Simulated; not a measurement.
# CHAlSSe: a spread of methods and bases

Aim: run CHAlSSe under a spread of inputs, and see what each costs and gives.

Computed with an electronic-structure code, Gaussian basis. Level: the settings change from run to run.

**1. The molecule**

The structure was relaxed beforehand with PBE0-D4 in a triple-zeta def2 set.

SMILES `[Se]=[C]1[AlH][S]1`, 5 atoms, charge 0, spin multiplicity 1.

Atoms are counted from 1 here; the program's logs count them from 0.

Bond lengths: Se1–C2 1.751 Å, C2–Al3 1.896 Å, C2–S4 1.798 Å, Al3–S4 2.155 Å, Al3–H5 1.568 Å. Angles: Se1–C2–Al3 159.3°, Se1–C2–S4 129.4°, Al3–C2–S4 71.3°, C2–Al3–S4 52.2°, C2–Al3–H5 161.6°, S4–Al3–H5 146.2°, C2–S4–Al3 56.5°.

**2. revPBE0/cc-pVTZ-DK**

Set apart from the defaults: atoms shaken by 0.15 Å, a grid of angular degree 23.

File in.yaml:

```yaml
crystal:
  periodic: [false, false, false]
  atoms:
    - {symbol: Se, position_ang: [-2.593942, -0.061351, -0.244724]}
    - {symbol: C, position_ang: [-0.738889, -0.449910, -0.108287]}
    - {symbol: Al, position_ang: [1.024788, 0.366030, -0.114017]}
    - {symbol: S, position_ang: [0.285007, -1.332262, 0.030639]}
    - {symbol: H, position_ang: [2.138858, 1.478340, -0.038918]}
basis:
  gaussian: {orbitals: cc-pVTZ-DK, final_grid: {core_spheres: 8, valence_spheres: 7, degree: 23}}
hamiltonian: {xc: {name: revPBE0}}
output: {forces: true}
```

Command:

```
$ dft run in.yaml --threads 2 --pin off --events-out ev --progress --plain --max-ram 4352MiB
```

Standard output:

```text
Functional definition: revPBE0
  name "revPBE0"
  cite "Zhang & Yang, Phys. Rev. Lett. 80, 890 (1998) doi:10.1103/PhysRevLett.80.890"
  cite "Adamo & Barone, J. Chem. Phys. 110, 6158 (1999) doi:10.1063/1.478522"
  cite "Perdew, Burke & Ernzerhof, Phys. Rev. Lett. 77, 3865 (1996) doi:10.1103/PhysRevLett.77.3865"
  parameter a = 0.25
  parameter kappa = 1.245
  parameter beta = 0.06672455060314922
  exchange = (1 - a)*pbe_x(kappa = kappa, mu = beta*pi^2/3) + a*exact_x
  correlation = pbe_c(beta = beta)
1227 factors; their error is unknown
mean field evaluation 1: about -84628.3852 eV, gradient 5.4e1 eV
mean field evaluation 2: about -84608.1192 eV, gradient 9.5e1 eV
mean field evaluation 4: about -84634.6993 eV, gradient 1.3e1 eV
mean field evaluation 8: about -84635.2404 eV, gradient 1.2e-1 eV
mean field evaluation 16: about -84635.6343 eV, gradient 1.9e-4 eV
mean field -84635.63430113 eV, -3110.3021924730 hartree, gradient 3.9e-5 eV, S^2 0.000000; 0 other end points of the search recorded, 0 dependent functions left out
the calculation of the forces begins
reference -84635.63433857 eV, -3110.3021938489 hartree; 35, 35 occupied and 120, 120 virtual orbitals, 1227 factors
Total energy: -84635.63433857 eV, -3110.3021938489 hartree
Relativity: scalar
Atom 0 at    -2.593942    -0.061351    -0.244724 Å, force     2.293366    -1.041964     0.245406 eV/Å
Atom 1 at    -0.738889    -0.449910    -0.108287 Å, force   -18.797360    17.986853    -2.838087 eV/Å
Atom 2 at     1.024788     0.366030    -0.114017 Å, force     2.429776     8.168202    -0.570836 eV/Å
Atom 3 at     0.285007    -1.332262     0.030639 Å, force    14.160298   -24.890600     3.240465 eV/Å
Atom 4 at     2.138858     1.478340    -0.038918 Å, force    -0.086079    -0.222490    -0.076948 eV/Å
Dipole moment:     1.190758     0.118445     0.007143 e Å
```

Run time: 4.1 s. Hardware: 2 threads of Arm Neoverse V1, shared host; peak memory 0.41 GiB.

Largest force 28.819 eV/Å, dipole 5.75 D.

**3. RPBE/cc-pVTZ-DK**

Set apart from the defaults: charge +1, multiplicity 2, restricted open-shell orbitals.

File in.yaml:

```yaml
crystal:
  periodic: [false, false, false]
  atoms:
    - {symbol: Se, position_ang: [-2.569258, -0.216472, -0.093859]}
    - {symbol: C, position_ang: [-0.819867, -0.206197, -0.017773]}
    - {symbol: Al, position_ang: [0.951593, 0.468573, -0.035132]}
    - {symbol: S, position_ang: [0.320375, -1.574844, 0.226929]}
    - {symbol: H, position_ang: [2.167057, 1.455341, -0.121565]}
basis:
  gaussian: {orbitals: cc-pVTZ-DK}
total_charge: 1
magnetization: {spin_polarized: false, initial_magnetization: 1}
hamiltonian: {xc: {name: RPBE}}
```

Launched as before.

Standard output:

```text
Functional definition: RPBE
  name "RPBE"
  cite "Hammer, Hansen & Nørskov, Phys. Rev. B 59, 7413 (1999) doi:10.1103/PhysRevB.59.7413"
  cite "Perdew, Burke & Ernzerhof, Phys. Rev. Lett. 77, 3865 (1996) doi:10.1103/PhysRevLett.77.3865"
  parameter kappa = 0.804
  parameter beta = 0.06672455060314922
  exchange = rpbe_x(kappa = kappa, mu = beta*pi^2/3)
  correlation = pbe_c(beta = beta)
1141 factors; their error is unknown
mean field evaluation 1: about -84611.8260 eV, gradient 1.0e2 eV
mean field evaluation 2: about -84517.6231 eV, gradient 1.7e2 eV
mean field evaluation 4: about -84636.3015 eV, gradient 2.1e1 eV
mean field evaluation 8: about -84637.6502 eV, gradient 4.6e-1 eV
mean field evaluation 16: about -84637.6185 eV, gradient 2.8e-4 eV
mean field evaluation 32: about -84636.0147 eV, gradient 3.7e0 eV
mean field evaluation 64: about -84627.2851 eV, gradient 1.4e1 eV
mean field -84637.61853171 eV, -3110.3751116019 hartree, gradient 6.0e-5 eV, S^2 0.750000; 4 other end points of the search recorded, 0 dependent functions left out
reference -84637.61857326 eV, -3110.3751131290 hartree; 35, 34 occupied and 120, 121 virtual orbitals, 1141 factors
Total energy: -84637.61857326 eV, -3110.3751131290 hartree
Relativity: scalar
```

Run time: 11 s. Hardware: 2 threads of Arm Neoverse V1, shared host.

**4. CAM-B3LYP/cc-pVTZ**

in.yaml, as its differences from that of step 3:

```diff
@@ -9,5 +9,3 @@
 basis:
-  gaussian: {orbitals: cc-pVTZ-DK}
-total_charge: 1
-magnetization: {spin_polarized: false, initial_magnetization: 1}
-hamiltonian: {xc: {name: RPBE}}
+  gaussian: {orbitals: cc-pVTZ}
+hamiltonian: {xc: {name: CAM-B3LYP}}
```

Launched as before.

Standard output:

```text
Functional definition: CAM-B3LYP
  name "CAM-B3LYP"
  cite "Yanai, Tew & Handy, Chem. Phys. Lett. 393, 51 (2004) doi:10.1016/j.cplett.2004.06.011"
  cite "Iikura, Tsuneda, Yanai & Hirao, J. Chem. Phys. 115, 3540 (2001) doi:10.1063/1.1383587"
  cite "Becke, Phys. Rev. A 38, 3098 (1988) doi:10.1103/PhysRevA.38.3098"
  cite "Lee, Yang & Parr, Phys. Rev. B 37, 785 (1988) doi:10.1103/PhysRevB.37.785"
  cite "Vosko, Wilk & Nusair, Can. J. Phys. 58, 1200 (1980) doi:10.1139/p80-159"
  parameter alpha = 0.19
  parameter beta = 0.46
  parameter omega = 0.33/bohr
  parameter ac = 0.81
  # Exact exchange under (alpha + beta erf(omega r))/r, Becke's under what is left of 1/r.
  exchange = (1 - alpha - beta)*b88_x + beta*b88_x_sr(omega) + alpha*exact_x + beta*exact_x_lr(omega)
  correlation = (1 - ac)*vwn5_c + ac*lyp_c
1204 factors; their error is unknown
239 factors; integrals over basis functions are off by at most 6.5e-5 eV
mean field evaluation 1: about -83836.8084 eV, gradient 3.0e1 eV
mean field evaluation 2: about -83834.9313 eV, gradient 4.0e1 eV
mean field evaluation 4: about -83839.1761 eV, gradient 2.2e0 eV
mean field evaluation 8: about -83839.4750 eV, gradient 8.4e-2 eV
mean field evaluation 16: about -83839.4750 eV, gradient 4.0e-5 eV
mean field -83839.47499115 eV, -3081.0438774875 hartree, gradient 4.0e-5 eV, S^2 0.000000; 0 other end points of the search recorded, 0 dependent functions left out
reference -83839.47510754 eV, -3081.0438817648 hartree; 35, 35 occupied and 120, 120 virtual orbitals, 1204 factors
Total energy: -83839.47510754 eV, -3081.0438817648 hartree
```

It took 3.6 s on 2 threads of Arm Neoverse V1, shared host.

**5. B97/6-31G***

Options: atoms shaken by 0.03 Å.

File in.yaml:

```yaml
crystal:
  periodic: [false, false, false]
  atoms:
    - {symbol: Se, position_ang: [-2.617464, -0.217299, -0.094757]}
    - {symbol: C, position_ang: [-0.823776, -0.219606, 0.012975]}
    - {symbol: Al, position_ang: [0.920120, 0.423676, -0.043740]}
    - {symbol: S, position_ang: [0.287618, -1.564457, 0.203307]}
    - {symbol: H, position_ang: [2.125768, 1.453151, -0.160694]}
basis:
  gaussian: {orbitals: "6-31G*"}
hamiltonian: {xc: {name: B97}}
output: {forces: true}
```

Same command.

Standard output:

```text
Functional definition: B97
  name "B97"
  cite "Becke, J. Chem. Phys. 107, 8554 (1997) doi:10.1063/1.475007"
  parameter cx = 0.1943
  parameter cx0 = 0.8094
  parameter cx1 = 0.5073
  parameter cx2 = 0.7481
  parameter css0 = 0.1737
  parameter css1 = 2.3487
  parameter css2 = -2.4868
  parameter cos0 = 0.9454
  parameter cos1 = 0.7471
  parameter cos2 = -4.5961
  exchange = spin_sum(e_x_unif_s*poly(b97_u_x, cx0, cx1, cx2)) + cx*exact_x
  correlation = spin_sum(e_c_pw_same_spin*poly(b97_u_same, css0, css1, css2))
      + integral(e_c_pw_opposite_spin*poly(b97_u_opposite, cos0, cos1, cos2))
840 factors; integrals over basis functions are off by at most 7.9e-4 eV
mean field evaluation 1: about -83816.3597 eV, gradient 3.5e1 eV
mean field evaluation 2: about -83806.9888 eV, gradient 6.4e1 eV
mean field evaluation 4: about -83819.4328 eV, gradient 6.0e0 eV
mean field evaluation 8: about -83819.6106 eV, gradient 7.6e-1 eV
mean field evaluation 16: about -83819.6125 eV, gradient 6.5e-5 eV
mean field -83819.61251522 eV, -3080.3139449602 hartree, gradient 6.5e-5 eV, S^2 0.000000; 0 other end points of the search recorded, 0 dependent functions left out
the calculation of the forces begins
reference -83819.61254030 eV, -3080.3139458819 hartree; 35, 35 occupied and 55, 55 virtual orbitals, 840 factors
Total energy: -83819.61254030 eV, -3080.3139458819 hartree
Atom 0 at    -2.617464    -0.217299    -0.094757 Å, force     0.689609     0.006643     0.094669 eV/Å
Atom 1 at    -0.823776    -0.219606     0.012975 Å, force    -2.350686     0.743364    -0.282779 eV/Å
Atom 2 at     0.920120     0.423676    -0.043740 Å, force     1.257386     1.727412    -0.151772 eV/Å
Atom 3 at     0.287618    -1.564457     0.203307 Å, force     0.521815    -2.294607     0.323038 eV/Å
Atom 4 at     2.125768     1.453151    -0.160694 Å, force    -0.118124    -0.182813     0.016845 eV/Å
Dipole moment:     0.857467     0.299008    -0.015979 e Å
```

Wall time 5.5 s (2 threads of Arm Neoverse V1, shared host).

Largest force 2.482 eV/Å, dipole 4.36 D.

**6. BHLYP/pcseg-2**

This run has atoms shaken by 0.03 Å, a grid of angular degree 47, D3(BJ) with three-body dispersion.

File in.yaml:

```yaml
crystal:
  periodic: [false, false, false]
  atoms:
    - {symbol: Se, position_ang: [-2.604149, -0.175436, -0.047482]}
    - {symbol: C, position_ang: [-0.814786, -0.243682, -0.032016]}
    - {symbol: Al, position_ang: [0.972536, 0.422120, -0.035736]}
    - {symbol: S, position_ang: [0.272849, -1.583019, 0.256929]}
    - {symbol: H, position_ang: [2.162169, 1.437949, -0.164435]}
basis:
  gaussian: {orbitals: pcseg-2, final_grid: {core_spheres: 20, valence_spheres: 16, degree: 47}}
hamiltonian: {xc: {name: BHLYP}, dispersion: d3bjatm}
```

Same command.

Standard output:

```text
Functional definition: BHLYP
  name "BHLYP"
  cite "Becke, J. Chem. Phys. 98, 1372 (1993) doi:10.1063/1.464304"
  cite "Becke, Phys. Rev. A 38, 3098 (1988) doi:10.1103/PhysRevA.38.3098"
  cite "Lee, Yang & Parr, Phys. Rev. B 37, 785 (1988) doi:10.1103/PhysRevB.37.785"
  parameter a = 0.5
  exchange = (1 - a)*b88_x + a*exact_x
  correlation = lyp_c
1290 factors; their error is unknown
mean field evaluation 1: about -83831.4584 eV, gradient 3.3e1 eV
mean field evaluation 2: about -83828.6305 eV, gradient 4.6e1 eV
mean field evaluation 4: about -83834.3112 eV, gradient 2.7e0 eV
mean field evaluation 8: about -83834.3291 eV, gradient 7.6e-2 eV
mean field evaluation 16: about -83835.0736 eV, gradient 2.0e-4 eV
mean field -83835.07359275 eV, -3080.8821290796 hartree, gradient 1.2e-5 eV, S^2 0.000000; 0 other end points of the search recorded, 0 dependent functions left out
reference -83835.07376297 eV, -3080.8821353350 hartree; 35, 35 occupied and 120, 120 virtual orbitals, 1290 factors
Total energy: -83835.35810660 eV, -3080.8925847710 hartree
```

Run time: 5.5 s. Hardware: 2 threads of Arm Neoverse V1, shared host.

(Continued in part 2 of 2.)
